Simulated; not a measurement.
# MgSe: a listed cell, distorted in several ways

A set of self-consistent runs on MgSe under random distortions, further strains and shifts, swapped elements, distortions that keep the symmetry, other functionals, to map its energy surface near the listed cell.

Computed with an electronic-structure code (DFT PBEsol, scalar-relativistic, plane waves, PAW, unless a step's input says otherwise).

## 1. The starting structure

The structure is hexagonal, space group P6_3mc (No. 186). The conventional cell has a = 4.221 Å, b = 4.221 Å, c = 6.817 Å, α = 90.00°, β = 90.00°, γ = 120.00°. Around Mg (site symmetry 3m) lie 4 Se at 2.57 to 2.58 Å. Se (site symmetry 3m) has 4 Mg at 2.57 to 2.58 Å as nearest neighbours.

As a file:

```
Mg Se
1.0
     4.22147    0.00000    0.00000
    -2.11073    3.65590    0.00000
     0.00000    0.00000    6.81672
Mg Se
2 2
Direct
  0.66667 0.33333 0.49831
  0.33333 0.66667 0.99831
  0.66667 0.33333 0.87669
  0.33333 0.66667 0.37669
```

The structure comes from the Materials Project (structure only).

## 2. One element swapped, cell strained: Se → S, first probe

Against the listed cell: S takes all sites of Se, and lengths are scaled by 0.966 as a first guess of the size; strain xx, yy, zz, yz, xz, xy = -1.8, -1.8, +4.2, +0.0, +0.0, +0.0 %; atoms moved by 0.03 Å root mean square, at most 0.03 Å.

input.yaml reads:

```yaml
crystal:
  lattice:
    - [4.0016772507, 0.0, 0.0]
    - [-2.0008386254, 3.4655541569, 0.0]
    - [0.0, 0.0, 6.8567061071]
  atoms:
    - { symbol: Mg, position: [0.66666667, 0.33333333, 0.493911295] }
    - { symbol: Mg, position: [0.33333333, 0.66666667, 0.993911295] }
    - { symbol: S, position: [0.66666667, 0.33333333, 0.881088705] }
    - { symbol: S, position: [0.33333333, 0.66666667, 0.381088705] }
basis:
  ecutwfc: 420
kpoints:
  mp_grid: { grid: [6, 6, 4] }
hamiltonian:
  xc: pbesol
scf:
  occupations: { method: gaussian, width: 0.1 }
output:
  forces: true
  stress: true
  eigenvalues: true
```

## 3. One element swapped, cell strained: Se → S

Edit input.yaml of step 2 so:

```diff
@@ -13,3 +13,3 @@
 kpoints:
-  mp_grid: { grid: [6, 6, 4] }
+  mp_grid: { grid: [9, 9, 4] }
 hamiltonian:
@@ -17,3 +17,3 @@
 scf:
-  occupations: { method: gaussian, width: 0.1 }
+  occupations: { method: gaussian, width: 0.02 }
 output:
```

## 4. A distortion that keeps the symmetry

input.yaml reads:

```yaml
crystal:
  lattice:
    - [4.2857179443, 0.0, 0.0]
    - [-2.1428589722, 3.7115406132, 0.0]
    - [0.0, 0.0, 6.3069636707]
  atoms:
    - { symbol: Mg, position: [0.66666667, 0.33333333, 0.5203169648] }
    - { symbol: Mg, position: [0.33333333, 0.66666667, 1.0203169648] }
    - { symbol: Se, position: [0.66666667, 0.33333333, 0.8546830352] }
    - { symbol: Se, position: [0.33333333, 0.66666667, 0.3546830352] }
basis:
  ecutwfc: 420
kpoints:
  mp_grid: { grid: [9, 9, 4] }
hamiltonian:
  xc: pbesol
scf:
  occupations: { method: gaussian, width: 0.02 }
output:
  forces: true
  stress: true
  eigenvalues: true
  populations: true
```

## 5. A change within the space group

input.yaml reads:

```yaml
crystal:
  lattice:
    - [4.1002266749, 0.0, 0.0]
    - [-2.0501133375, 3.5509004618, 0.0]
    - [0.0, 0.0, 6.416440159]
  atoms:
    - { symbol: Mg, position: [0.66666667, 0.33333333, 0.502713185] }
    - { symbol: Mg, position: [0.33333333, 0.66666667, 1.002713185] }
    - { symbol: Se, position: [0.66666667, 0.33333333, 0.872286815] }
    - { symbol: Se, position: [0.33333333, 0.66666667, 0.372286815] }
basis:
  ecutwfc: 420
kpoints:
  mp_grid: { grid: [9, 9, 4] }
hamiltonian:
  xc: pbesol
scf:
  occupations: { method: gaussian, width: 0.02 }
output:
  forces: true
  stress: true
  eigenvalues: true
  populations: true
```

## 6. Functional and cell changed: PBE

input.yaml reads:

```yaml
crystal:
  lattice:
    - [4.2463738699, 0.0, 0.0]
    - [-2.123186935, 3.6774676453, 0.0]
    - [0.0, 0.0, 6.4479333954]
  atoms:
    - { symbol: Mg, position: [0.66666667, 0.33333333, 0.4763075152] }
    - { symbol: Mg, position: [0.33333333, 0.66666667, 0.9763075152] }
    - { symbol: Se, position: [0.66666667, 0.33333333, 0.8986924848] }
    - { symbol: Se, position: [0.33333333, 0.66666667, 0.3986924848] }
basis:
  ecutwfc: 420
kpoints:
  mp_grid: { grid: [9, 9, 4] }
hamiltonian:
  xc: pbe
scf:
  occupations: { method: gaussian, width: 0.02 }
output:
  forces: true
  stress: true
  eigenvalues: true
```

## 7. A random distortion, cell strained

input.yaml reads:

```yaml
crystal:
  lattice:
    - [4.2670168445, 0.0144374179, -0.000379932]
    - [-2.1210052517, 3.6904294925, -0.003246578]
    - [-0.0006135046, -0.0064077148, 6.7901326305]
  atoms:
    - { symbol: Mg, position: [0.6856683056, 0.3336861845, 0.5041713647] }
    - { symbol: Mg, position: [0.3302630912, 0.6631271838, 1.000068217] }
    - { symbol: Se, position: [0.6611300834, 0.3292577238, 0.8741410798] }
    - { symbol: Se, position: [0.3229385198, 0.6739289079, 0.3716178714] }
basis:
  ecutwfc: 420
kpoints:
  mp_grid: { grid: [9, 9, 4] }
hamiltonian:
  xc: pbesol
scf:
  occupations: { method: gaussian, width: 0.02 }
output:
  forces: true
  stress: true
  eigenvalues: true
  populations: true
```

## 8. A distortion that keeps the symmetry

input.yaml reads:

```yaml
crystal:
  lattice:
    - [4.2143751484, 0.0, 0.0]
    - [-2.1071875742, 3.6497559396, 0.0]
    - [0.0, 0.0, 6.6007642091]
  atoms:
    - { symbol: Mg, position: [0.66666667, 0.33333333, 0.4895103501] }
    - { symbol: Mg, position: [0.33333333, 0.66666667, 0.9895103501] }
    - { symbol: Se, position: [0.66666667, 0.33333333, 0.8854896499] }
    - { symbol: Se, position: [0.33333333, 0.66666667, 0.3854896499] }
basis:
  ecutwfc: 420
kpoints:
  mp_grid: { grid: [9, 9, 4] }
hamiltonian:
  xc: pbesol
scf:
  occupations: { method: gaussian, width: 0.02 }
output:
  forces: true
  stress: true
  eigenvalues: true
```

Q: Predict the outcome of this session. Wanted: for each run, case; energy; pressure; largest force.

As calculated:

| step | case | energy (meV/atom) | pressure (GPa) | largest force (eV/Å) | gap on the mesh (eV) |
| --- | --- | --- | --- | --- | --- |
| 3 | one element swapped, cell strained: Se → S | n/a | -2.1 | 0.43 | 3.11 |
| 4 | a distortion that keeps the symmetry | +0.0 | 9.1 | 5.21 | 2.73 |
| 5 | a change within the space group | -362.9 | 7.2 | 0.89 | 3.06 |
| 6 | functional and cell changed: PBE | n/a | 3.2 | 0.51 | 2.30 |
| 7 | a random distortion, cell strained | -422.1 | -0.8 | 0.64 | 2.37 |
| 8 | a distortion that keeps the symmetry | -431.5 | 1.4 | 0.27 | 2.44 |

Energies are counted from step 4, with the smearing taken to zero. Other atoms or functionals have another zero of energy (n/a). 

What this shows: Among the distorted cells of the listed formula and level the largest force, 5.21 eV/Å, comes in step 4, shared by 4 atoms. Among the distorted cells of the listed formula and level the gap runs from 2.37 eV to 3.06 eV.

These are semilocal Kohn-Sham gaps, which aren't the measured quantity. Such gaps usually fall short of the measured ones.

Wall times with 4 atoms in the input: PBEsol single point (6 runs), 2.6 to 30 s each; PBE single point, 8.1 s. They ran on one thread (processor not recorded). Each time covers all that its run computed. The program was a development build.
